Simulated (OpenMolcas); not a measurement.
**CuF (fluorocopper): M06-L/def2-SVPD**

Wanted: a single-point energy of CuF (fluorocopper). 

Program for the calculation: OpenMolcas 26.06.

1 further run of the same task is left out (set aside as unsound or not needed).

### Step 1. Starting point

CuF: 2 atoms, total charge 0, spin state singlet. SMILES: `[F][Cu]`. The shape is that of a PBE0-D4/def2-TZVP optimisation.

Bond lengths: F1–Cu2 1.765 Å.

### Step 2. The energy at M06-L/def2-SVPD

Contents of input.xyz:

```xyz
2

F      0.751010    -0.268940     0.377080
Cu    -0.751010     0.268940    -0.377080
```

Contents of job.inp:

```
>>> EXPORT MOLCAS_PRINT=2

&gateway
  baslib=$CurrDir
  coord=input.xyz
  basis=def2-SVPD
  group=NoSym

&seward
  gridinput
  Grid=UltraFine
  End of Grid

&scf
  ksdft=M06L
  prorbitals=1 1
```

The basis set def2-SVPD is read from a file made from the Basis Set Exchange's data (not shown).

Started as:

```console
$ export MOLCAS_MEM=1860
$ pymolcas job.inp > job.log
```

Q: Predict the results. Wanted: total energy; dipole moment; HOMO energy; LUMO energy; HOMO–LUMO gap.

Answer, from the run:

At M06-L/def2-SVPD:

| quantity | value |
| --- | --- |
| total energy | -1739.98000 Eh |
| dipole moment | 5.49 D |
| HOMO energy | -5.29 eV |
| LUMO energy | -2.82 eV |
| HOMO–LUMO gap | 2.47 eV |

What this shows: Experiment gives 5.77 D for the dipole moment (NIST CCCBDB), so the computed value is 0.28 D (5 %) too low.

**Sources of the measured values.**

NIST CCCBDB quotes, for the gas: dipole moment 5.77 D.

Run time: the OpenMolcas run behind this (2 atoms in its input) needed 8.7 s (wall time) on one thread of Arm Neoverse V1. The host was shared with other jobs, which can slow a run.
